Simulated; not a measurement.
# CH₅Cl₂InO: single points with varied inputs

Aim: run CH₅Cl₂InO under a spread of inputs, and see what each costs and gives.

Computed with an electronic-structure code, Gaussian basis. Level: the settings change from run to run.

**1. The molecule**

The structure was relaxed beforehand with PBE0-D4 in a triple-zeta def2 set. In takes a core potential in def2 sets; no spin-orbit term is included.

SMILES `[CH3][In-]([OH2+])([Cl])[Cl]`, 10 atoms, charge 0, spin multiplicity 1.

Atoms are counted from 1 here; the program's logs count them from 0.

Bond lengths: C1–In2 2.125 Å, C1–H6 1.089 Å, C1–H7 1.090 Å, C1–H8 1.089 Å, In2–O3 2.340 Å, In2–Cl4 2.361 Å, In2–Cl5 2.361 Å, O3–H9 0.967 Å, O3–H10 0.967 Å. Angles: In2–C1–H6 109.4°, In2–C1–H7 108.8°, In2–C1–H8 109.6°, H6–C1–H7 109.3°, H6–C1–H8 109.9°, H7–C1–H8 109.8°, C1–In2–O3 111.0°, C1–In2–Cl4 123.7°, C1–In2–Cl5 123.3°, O3–In2–Cl4 86.6°, O3–In2–Cl5 86.5°, Cl4–In2–Cl5 110.2°, In2–O3–H9 102.5°, In2–O3–H10 102.2°, H9–O3–H10 106.2°.

**2. B3LYP/def2-TZVPP**

This run has relativity set to scalar, high accuracy.

File in.yaml:

```yaml
crystal:
  periodic: [false, false, false]
  atoms:
    - {symbol: C, position_ang: [-1.776920, -0.407296, 0.470924]}
    - {symbol: In, position_ang: [-0.082463, 0.475740, -0.459985]}
    - {symbol: O, position_ang: [1.903046, -0.465965, 0.343037]}
    - {symbol: Cl, position_ang: [0.679557, -0.104743, -2.617596]}
    - {symbol: Cl, position_ang: [0.814478, 2.561376, 0.189124]}
    - {symbol: H, position_ang: [-2.550257, 0.347842, 0.605573]}
    - {symbol: H, position_ang: [-1.480345, -0.796191, 1.444791]}
    - {symbol: H, position_ang: [-2.154643, -1.217297, -0.150813]}
    - {symbol: H, position_ang: [2.339869, -0.756539, -0.469442]}
    - {symbol: H, position_ang: [2.390678, 0.311972, 0.647287]}
basis:
  gaussian: {orbitals: def2-TZVPP}
hamiltonian: {xc: {name: B3LYP}, pseudopotentials: {relativity: scalar}}
accuracy: high
output: {forces: true}
```

Command:

```
$ dft run in.yaml --threads 4 --pin off --events-out ev --progress --plain --max-ram 10444MiB
```

Standard output, shortened:

```text
Functional definition: B3LYP
  name "B3LYP"
  cite "Stephens, Devlin, Chabalowski & Frisch, J. Phys. Chem. 98, 11623 (1994) doi:10.1021/j100096a001"
  cite "Becke, Phys. Rev. A 38, 3098 (1988) doi:10.1103/PhysRevA.38.3098"
  cite "Lee, Yang & Parr, Phys. Rev. B 37, 785 (1988) doi:10.1103/PhysRevB.37.785"
  cite "Vosko, Wilk & Nusair, Can. J. Phys. 58, 1200 (1980) doi:10.1139/p80-159"
[...]
4689 factors; integrals over basis functions are off by at most 5.6e-8 eV
[...]
mean field -33463.49816281 eV, -1229.7608751096 hartree, gradient 3.9e-8 eV, S^2 0.000000; 0 other end points of the search recorded, 0 dependent functions left out
[...]
reference -33463.49821390 eV, -1229.7608769871 hartree; 37, 37 occupied and 229, 229 virtual orbitals, 4689 factors
Total energy: -33463.49821390 eV, -1229.7608769871 hartree
Relativity: scalar
Atom 0 at    -1.776920    -0.407296     0.470924 Å, force    -0.288990    -0.151193     0.159068 eV/Å
Atom 1 at    -0.082463     0.475740    -0.459985 Å, force    -0.111217     0.006574    -0.003213 eV/Å
Atom 2 at     1.903046    -0.465965     0.343037 Å, force     0.093253    -0.080961     0.072687 eV/Å
Atom 3 at     0.679557    -0.104743    -2.617596 Å, force     0.083637    -0.082798    -0.307283 eV/Å
Atom 4 at     0.814478     2.561376     0.189124 Å, force     0.103041     0.297243     0.095031 eV/Å
Atom 5 at    -2.550257     0.347842     0.605573 Å, force     0.045068    -0.052753    -0.008395 eV/Å
Atom 6 at    -1.480345    -0.796191     1.444791 Å, force    -0.025430     0.021850    -0.058379 eV/Å
Atom 7 at    -2.154643    -1.217297    -0.150813 Å, force     0.019353     0.050980     0.046246 eV/Å
Atom 8 at     2.339869    -0.756539    -0.469442 Å, force     0.039555    -0.022042    -0.016579 eV/Å
Atom 9 at     2.390678     0.311972     0.647287 Å, force     0.041730     0.013101     0.020817 eV/Å
Dipole moment:     0.067033    -0.477135     0.449814 e Å
```

Wall time 81 s (4 threads of Intel Xeon at 2.50GHz, shared host); peak memory 2.1 GiB.

Largest force 0.363 eV/Å, dipole 3.17 D.

**3. wB97X/def2-mTZVPP**

in.yaml, as its differences from that of step 2:

```diff
@@ -14,5 +14,4 @@
 basis:
-  gaussian: {orbitals: def2-TZVPP}
-hamiltonian: {xc: {name: B3LYP}, pseudopotentials: {relativity: scalar}}
-accuracy: high
+  gaussian: {orbitals: def2-mTZVPP}
+hamiltonian: {xc: {name: wB97X}}
 output: {forces: true}
```

Launched as before.

Standard output, shortened:

```text
Functional definition: wB97X
  name "wB97X"
  cite "Chai & Head-Gordon, J. Chem. Phys. 128, 084106 (2008) doi:10.1063/1.2834918"
  cite "Becke, J. Chem. Phys. 107, 8554 (1997) doi:10.1063/1.475007"
[...]
  # The coefficients of nought are those of the uniform gas.
[...]
      + exact_x_lr(omega)
[...]
      + integral(e_c_pw_opposite_spin*poly(b97_u_opposite, 1, cos1, cos2, cos3, cos4))
1555 factors; integrals over basis functions are off by at most 1.0e-3 eV
377 factors; integrals over basis functions are off by at most 9.5e-6 eV
[...]
mean field -33390.60784789 eV, -1227.0822054432 hartree, gradient 7.5e-5 eV, S^2 0.000000; 0 other end points of the search recorded, 0 dependent functions left out
[...]
reference -33390.60780250 eV, -1227.0822037749 hartree; 37, 37 occupied and 121, 121 virtual orbitals, 1555 factors
Total energy: -33390.60780250 eV, -1227.0822037749 hartree
Atom 0 at    -1.776920    -0.407296     0.470924 Å, force     0.046436     0.034020    -0.029489 eV/Å
Atom 1 at    -0.082463     0.475740    -0.459985 Å, force    -0.126701    -0.028006     0.031497 eV/Å
Atom 2 at     1.903046    -0.465965     0.343037 Å, force    -0.005230    -0.028557     0.029799 eV/Å
Atom 3 at     0.679557    -0.104743    -2.617596 Å, force     0.034777    -0.032484    -0.124790 eV/Å
Atom 4 at     0.814478     2.561376     0.189124 Å, force     0.043446     0.122361     0.035970 eV/Å
Atom 5 at    -2.550257     0.347842     0.605573 Å, force    -0.030575    -0.028542     0.020529 eV/Å
Atom 6 at    -1.480345    -0.796191     1.444791 Å, force    -0.040405    -0.016667     0.009554 eV/Å
Atom 7 at    -2.154643    -1.217297    -0.150813 Å, force    -0.034832    -0.013306     0.025120 eV/Å
Atom 8 at     2.339869    -0.756539    -0.469442 Å, force     0.055950    -0.003263     0.001852 eV/Å
Atom 9 at     2.390678     0.311972     0.647287 Å, force     0.057133    -0.005554    -0.000042 eV/Å
Dipole moment:     0.080613    -0.494201     0.466710 e Å
```

Wall time 21 s (4 threads of Intel Xeon at 2.50GHz, shared host); peak memory 0.59 GiB.

Largest force 0.135 eV/Å, dipole 3.29 D.

**4. LC-wPBE/def2-mTZVPP**

Options: atoms shaken by 0.08 Å, a grid of angular degree 47.

File in.yaml:

```yaml
crystal:
  periodic: [false, false, false]
  atoms:
    - {symbol: C, position_ang: [-1.686921, -0.448117, 0.497200]}
    - {symbol: In, position_ang: [0.010693, 0.503811, -0.407221]}
    - {symbol: O, position_ang: [1.981709, -0.327334, 0.375390]}
    - {symbol: Cl, position_ang: [0.610323, -0.079384, -2.588692]}
    - {symbol: Cl, position_ang: [0.885232, 2.469277, 0.187771]}
    - {symbol: H, position_ang: [-2.475915, 0.468666, 0.461610]}
    - {symbol: H, position_ang: [-1.634903, -0.819969, 1.523665]}
    - {symbol: H, position_ang: [-2.072923, -1.163741, -0.208867]}
    - {symbol: H, position_ang: [2.209033, -0.831923, -0.393394]}
    - {symbol: H, position_ang: [2.536070, 0.295866, 0.732235]}
basis:
  gaussian: {orbitals: def2-mTZVPP, final_grid: {core_spheres: 20, valence_spheres: 16, degree: 47}}
hamiltonian: {xc: {name: LC-wPBE}}
output: {forces: true}
```

Same command.

Standard output, shortened:

```text
Functional definition: LC-wPBE
  name "LC-wPBE"
  cite "Vydrov & Scuseria, J. Chem. Phys. 125, 234109 (2006) doi:10.1063/1.2409292"
  cite "Heyd & Scuseria, J. Chem. Phys. 120, 7274 (2004) doi:10.1063/1.1668634"
  cite "Ernzerhof & Perdew, J. Chem. Phys. 109, 3313 (1998) doi:10.1063/1.476928"
  cite "Perdew, Burke & Ernzerhof, Phys. Rev. Lett. 77, 3865 (1996) doi:10.1103/PhysRevLett.77.3865"
  parent pbe
[...]
1513 factors; their error is unknown
523 factors; integrals over basis functions are off by at most 2.4e-5 eV
[...]
mean field -33381.91236239 eV, -1226.7626522449 hartree, gradient 3.2e-5 eV, S^2 0.000000; 0 other end points of the search recorded, 0 dependent functions left out
[...]
reference -33381.91236240 eV, -1226.7626522452 hartree; 37, 37 occupied and 121, 121 virtual orbitals, 1513 factors
Total energy: -33381.91236240 eV, -1226.7626522452 hartree
Atom 0 at    -1.686921    -0.448117     0.497200 Å, force    -1.570475     3.083045    -0.445326 eV/Å
Atom 1 at     0.010693     0.503811    -0.407221 Å, force    -1.220850    -1.583661     0.304450 eV/Å
Atom 2 at     1.981709    -0.327334     0.375390 Å, force    -3.580820    -2.781648    -0.184174 eV/Å
Atom 3 at     0.610323    -0.079384    -2.588692 Å, force     0.096610    -0.131004    -0.198465 eV/Å
Atom 4 at     0.885232     2.469277     0.187771 Å, force     0.555158     1.936415     0.463618 eV/Å
Atom 5 at    -2.475915     0.468666     0.461610 Å, force     1.670517    -2.242246     0.344117 eV/Å
Atom 6 at    -1.634903    -0.819969     1.523665 Å, force     0.184714     0.064772    -0.296114 eV/Å
Atom 7 at    -2.072923    -1.163741    -0.208867 Å, force    -0.136180    -0.543033    -0.039063 eV/Å
Atom 8 at     2.209033    -0.831923    -0.393394 Å, force     1.347294    -0.092487    -0.610111 eV/Å
Atom 9 at     2.536070     0.295866     0.732235 Å, force     2.654033     2.289847     0.661068 eV/Å
Dipole moment:     0.205242    -0.440174     0.498463 e Å
```

Run time: 13 s. Hardware: 4 threads of Intel Xeon at 2.50GHz, shared host; peak memory 0.36 GiB.

Largest force 4.538 eV/Å, dipole 3.34 D.

**5. LC-wPBE/STO-3G**

Options: unrestricted orbitals, atoms shaken by 0.08 Å.

File in.yaml:

```yaml
crystal:
  periodic: [false, false, false]
  atoms:
    - {symbol: C, position_ang: [-1.717508, -0.384492, 0.442219]}
    - {symbol: In, position_ang: [-0.167585, 0.461576, -0.474024]}
    - {symbol: O, position_ang: [1.773607, -0.600240, 0.374733]}
    - {symbol: Cl, position_ang: [0.776649, -0.025323, -2.684555]}
    - {symbol: Cl, position_ang: [0.837039, 2.562553, 0.101520]}
    - {symbol: H, position_ang: [-2.518269, 0.430675, 0.561778]}
    - {symbol: H, position_ang: [-1.421899, -0.871854, 1.512910]}
    - {symbol: H, position_ang: [-2.084238, -1.160718, -0.249952]}
    - {symbol: H, position_ang: [2.353388, -0.704053, -0.406906]}
    - {symbol: H, position_ang: [2.415672, 0.299967, 0.637602]}
basis:
  gaussian: {orbitals: STO-3G}
magnetization: {spin_polarized: true, initial_magnetization: 0}
hamiltonian: {xc: {name: LC-wPBE}}
output: {forces: true}
```

Same command.

Standard output, shortened:

```text
Functional definition: LC-wPBE
  name "LC-wPBE"
  cite "Vydrov & Scuseria, J. Chem. Phys. 125, 234109 (2006) doi:10.1063/1.2409292"
  cite "Heyd & Scuseria, J. Chem. Phys. 120, 7274 (2004) doi:10.1063/1.1668634"
  cite "Ernzerhof & Perdew, J. Chem. Phys. 109, 3313 (1998) doi:10.1063/1.476928"
  cite "Perdew, Burke & Ernzerhof, Phys. Rev. Lett. 77, 3865 (1996) doi:10.1103/PhysRevLett.77.3865"
  parent pbe
[...]
774 factors; integrals over basis functions are off by at most 7.6e-5 eV
249 factors; integrals over basis functions are off by at most 4.5e-6 eV
[...]
mean field -182569.29027309 eV, -6709.2976676263 hartree, gradient 4.8e-5 eV, S^2 0.000000; 0 other end points of the search recorded, 0 dependent functions left out
[...]
reference -182569.29027309 eV, -6709.2976676265 hartree; 51, 51 occupied and 9, 9 virtual orbitals, 774 factors
Total energy: -182569.29027309 eV, -6709.2976676265 hartree
Atom 0 at    -1.717508    -0.384492     0.442219 Å, force     0.712399     0.554935     1.812201 eV/Å
Atom 1 at    -0.167585     0.461576    -0.474024 Å, force     2.262997     0.044685    -0.378313 eV/Å
Atom 2 at     1.773607    -0.600240     0.374733 Å, force     1.365883     5.452620     1.935949 eV/Å
Atom 3 at     0.776649    -0.025323    -2.684555 Å, force    -0.768105     0.356666     1.879462 eV/Å
Atom 4 at     0.837039     2.562553     0.101520 Å, force    -0.541070    -1.434056    -0.342798 eV/Å
Atom 5 at    -2.518269     0.430675     0.561778 Å, force     1.082406    -1.924346     0.193603 eV/Å
Atom 6 at    -1.421899    -0.871854     1.512910 Å, force    -1.256507     1.541468    -3.396263 eV/Å
Atom 7 at    -2.084238    -1.160718    -0.249952 Å, force    -0.414478     0.056803     0.814993 eV/Å
Atom 8 at     2.353388    -0.704053    -0.406906 Å, force     0.697262    -1.615982    -2.730719 eV/Å
Atom 9 at     2.415672     0.299967     0.637602 Å, force    -3.140789    -3.032793     0.211886 eV/Å
Dipole moment:     0.103684    -0.619173     0.611228 e Å
```

It took 6.5 s on 4 threads of Intel Xeon at 2.50GHz, shared host.

Largest force 5.945 eV/Å, dipole 4.21 D, ⟨S²⟩ 0.000.

**6. B3LYP/x2c-TZVPPall**

Set apart from the defaults: D4 dispersion.

File in.yaml:

```yaml
crystal:
  periodic: [false, false, false]
  atoms:
    - {symbol: C, position_ang: [-1.776920, -0.407296, 0.470924]}
    - {symbol: In, position_ang: [-0.082463, 0.475740, -0.459985]}
    - {symbol: O, position_ang: [1.903046, -0.465965, 0.343037]}
    - {symbol: Cl, position_ang: [0.679557, -0.104743, -2.617596]}
    - {symbol: Cl, position_ang: [0.814478, 2.561376, 0.189124]}
    - {symbol: H, position_ang: [-2.550257, 0.347842, 0.605573]}
    - {symbol: H, position_ang: [-1.480345, -0.796191, 1.444791]}
    - {symbol: H, position_ang: [-2.154643, -1.217297, -0.150813]}
    - {symbol: H, position_ang: [2.339869, -0.756539, -0.469442]}
    - {symbol: H, position_ang: [2.390678, 0.311972, 0.647287]}
basis:
  gaussian: {orbitals: x2c-TZVPPall}
hamiltonian: {xc: {name: B3LYP}, dispersion: d4}
output: {forces: true}
```

The command is unchanged.

Standard output, shortened:

```text
Functional definition: B3LYP
  name "B3LYP"
  cite "Stephens, Devlin, Chabalowski & Frisch, J. Phys. Chem. 98, 11623 (1994) doi:10.1021/j100096a001"
  cite "Becke, Phys. Rev. A 38, 3098 (1988) doi:10.1103/PhysRevA.38.3098"
  cite "Lee, Yang & Parr, Phys. Rev. B 37, 785 (1988) doi:10.1103/PhysRevB.37.785"
  cite "Vosko, Wilk & Nusair, Can. J. Phys. 58, 1200 (1980) doi:10.1139/p80-159"
[...]
1875 factors; their error is unknown
[...]
mean field -188330.58914967 eV, -6921.0214961923 hartree, gradient 6.1e-5 eV, S^2 0.000000; 0 other end points of the search recorded, 0 dependent functions left out
[...]
reference -188330.58944982 eV, -6921.0215072223 hartree; 51, 51 occupied and 225, 225 virtual orbitals, 1875 factors
Total energy: -188330.97217127 eV, -6921.0355719763 hartree
Relativity: scalar
Atom 0 at    -1.776920    -0.407296     0.470924 Å, force    -0.278382    -0.153291     0.156846 eV/Å
Atom 1 at    -0.082463     0.475740    -0.459985 Å, force    -0.112680     0.000941     0.004193 eV/Å
Atom 2 at     1.903046    -0.465965     0.343037 Å, force     0.073387    -0.069107     0.062275 eV/Å
Atom 3 at     0.679557    -0.104743    -2.617596 Å, force     0.095648    -0.080211    -0.288128 eV/Å
Atom 4 at     0.814478     2.561376     0.189124 Å, force     0.114032     0.278259     0.090199 eV/Å
Atom 5 at    -2.550257     0.347842     0.605573 Å, force     0.047710    -0.053446    -0.007454 eV/Å
Atom 6 at    -1.480345    -0.796191     1.444791 Å, force    -0.024708     0.023354    -0.060373 eV/Å
Atom 7 at    -2.154643    -1.217297    -0.150813 Å, force     0.020341     0.052251     0.047051 eV/Å
Atom 8 at     2.339869    -0.756539    -0.469442 Å, force     0.031352    -0.014898    -0.018841 eV/Å
Atom 9 at     2.390678     0.311972     0.647287 Å, force     0.033301     0.016149     0.014232 eV/Å
Dipole moment:     0.078349    -0.467569     0.440232 e Å
```

It took 27 s on 4 threads of Intel Xeon at 2.50GHz, shared host; peak memory 1.2 GiB.

Largest force 0.354 eV/Å, dipole 3.11 D.

**7. B97/def2-TZVPD**

Options: atoms shaken by 0.03 Å, a point charge of -1.00 e beside it.

File in.yaml:

```yaml
crystal:
  periodic: [false, false, false]
  atoms:
    - {symbol: C, position_ang: [-1.743431, -0.416842, 0.456771]}
    - {symbol: In, position_ang: [-0.076400, 0.429404, -0.487007]}
    - {symbol: O, position_ang: [1.914091, -0.469769, 0.398212]}
    - {symbol: Cl, position_ang: [0.656477, -0.124035, -2.573617]}
    - {symbol: Cl, position_ang: [0.812088, 2.585503, 0.160925]}
    - {symbol: H, position_ang: [-2.536381, 0.256308, 0.585242]}
    - {symbol: H, position_ang: [-1.494976, -0.777517, 1.480704]}
    - {symbol: H, position_ang: [-2.187285, -1.188802, -0.153753]}
    - {symbol: H, position_ang: [2.348506, -0.818368, -0.474890]}
    - {symbol: H, position_ang: [2.408077, 0.328325, 0.638714]}
basis:
  gaussian: {orbitals: def2-TZVPD, point_charges: [{charge: -1.00, position_ang: [5.347, -0.354, 0.436]}]}
hamiltonian: {xc: {name: B97}}
output: {forces: true}
```

Launched as before.

Standard output, shortened:

```text
Functional definition: B97
  name "B97"
  cite "Becke, J. Chem. Phys. 107, 8554 (1997) doi:10.1063/1.475007"
[...]
      + integral(e_c_pw_opposite_spin*poly(b97_u_opposite, cos0, cos1, cos2))
1711 factors; their error is unknown
[...]
mean field -33387.46112475 eV, -1226.9665655006 hartree, gradient 2.7e-5 eV, S^2 0.000000; 0 other end points of the search recorded, 0 dependent functions left out
[...]
reference -33387.46117542 eV, -1226.9665673628 hartree; 37, 37 occupied and 233, 233 virtual orbitals, 1711 factors
Total energy: -33387.46117542 eV, -1226.9665673628 hartree
Atom 0 at    -1.743431    -0.416842     0.456771 Å, force     0.232314    -1.038744     0.947267 eV/Å
Atom 1 at    -0.076400     0.429404    -0.487007 Å, force     0.765075     0.721815     1.228121 eV/Å
Atom 2 at     1.914091    -0.469769     0.398212 Å, force     0.129578    -0.861273    -2.429016 eV/Å
Atom 3 at     0.656477    -0.124035    -2.573617 Å, force     0.244882    -0.318343    -1.379481 eV/Å
Atom 4 at     0.812088     2.585503     0.160925 Å, force    -0.317466    -0.103336    -0.089341 eV/Å
Atom 5 at    -2.536381     0.256308     0.585242 Å, force    -1.050168     1.501836     0.212838 eV/Å
Atom 6 at    -1.494976    -0.777517     1.480704 Å, force     0.023150    -0.041328    -0.763720 eV/Å
Atom 7 at    -2.187285    -1.188802    -0.153753 Å, force     0.211293    -0.684861    -0.128550 eV/Å
Atom 8 at     2.348506    -0.818368    -0.474890 Å, force    -0.477571     0.986138     2.499087 eV/Å
Atom 9 at     2.408077     0.328325     0.638714 Å, force     0.684436    -0.183531    -0.034392 eV/Å
Dipole moment:     0.447683    -0.639918     0.389630 e Å
```

Wall time 35 s (4 threads of Intel Xeon at 2.50GHz, shared host); peak memory 1.1 GiB.

Largest force 2.729 eV/Å, dipole 4.19 D.

**8. revPBE/STO-3G**

Set apart from the defaults: high accuracy, the search for lower states set to light.

File in.yaml:

```yaml
crystal:
  periodic: [false, false, false]
  atoms:
    - {symbol: C, position_ang: [-1.776920, -0.407296, 0.470924]}
    - {symbol: In, position_ang: [-0.082463, 0.475740, -0.459985]}
    - {symbol: O, position_ang: [1.903046, -0.465965, 0.343037]}
    - {symbol: Cl, position_ang: [0.679557, -0.104743, -2.617596]}
    - {symbol: Cl, position_ang: [0.814478, 2.561376, 0.189124]}
    - {symbol: H, position_ang: [-2.550257, 0.347842, 0.605573]}
    - {symbol: H, position_ang: [-1.480345, -0.796191, 1.444791]}
    - {symbol: H, position_ang: [-2.154643, -1.217297, -0.150813]}
    - {symbol: H, position_ang: [2.339869, -0.756539, -0.469442]}
    - {symbol: H, position_ang: [2.390678, 0.311972, 0.647287]}
basis:
  gaussian: {orbitals: STO-3G}
hamiltonian: {xc: {name: revPBE}}
accuracy: high
scf: {lower_state_search: light}
output: {forces: true}
```

The command is unchanged.

Standard output, shortened:

```text
Functional definition: revPBE
  name "revPBE"
  cite "Zhang & Yang, Phys. Rev. Lett. 80, 890 (1998) doi:10.1103/PhysRevLett.80.890"
  cite "Perdew, Burke & Ernzerhof, Phys. Rev. Lett. 77, 3865 (1996) doi:10.1103/PhysRevLett.77.3865"
[...]
1236 factors; integrals over basis functions are off by at most 4.0e-9 eV
[...]
mean field -182580.03259236 eV, -6709.6924405781 hartree, gradient 1.8e-8 eV, S^2 0.000000; 0 other end points of the search recorded, 0 dependent functions left out
[...]
reference -182580.03259575 eV, -6709.6924407030 hartree; 51, 51 occupied and 9, 9 virtual orbitals, 1236 factors
Total energy: -182580.03259575 eV, -6709.6924407030 hartree
Atom 0 at    -1.776920    -0.407296     0.470924 Å, force     2.160340     1.111625    -1.140995 eV/Å
Atom 1 at    -0.082463     0.475740    -0.459985 Å, force    -0.154995    -0.485390     0.478154 eV/Å
Atom 2 at     1.903046    -0.465965     0.343037 Å, force    -4.691291    -1.592266     1.747010 eV/Å
Atom 3 at     0.679557    -0.104743    -2.617596 Å, force    -0.090019     0.187815     0.677790 eV/Å
Atom 4 at     0.814478     2.561376     0.189124 Å, force    -0.129744    -0.657827    -0.216563 eV/Å
Atom 5 at    -2.550257     0.347842     0.605573 Å, force    -0.560710     0.189032     0.165958 eV/Å
Atom 6 at    -1.480345    -0.796191     1.444791 Å, force    -0.105252    -0.305909     0.543000 eV/Å
Atom 7 at    -2.154643    -1.217297    -0.150813 Å, force    -0.419429    -0.476176    -0.128368 eV/Å
Atom 8 at     2.339869    -0.756539    -0.469442 Å, force     1.914590    -0.669391    -2.825331 eV/Å
Atom 9 at     2.390678     0.311972     0.647287 Å, force     2.076511     2.698486     0.699346 eV/Å
Dipole moment:     0.349467    -0.550223     0.505972 e Å
```

Wall time 9 s (4 threads of Intel Xeon at 2.50GHz, shared host).

Largest force 5.253 eV/Å, dipole 3.96 D.

(Part 1 of 2 ends here.)
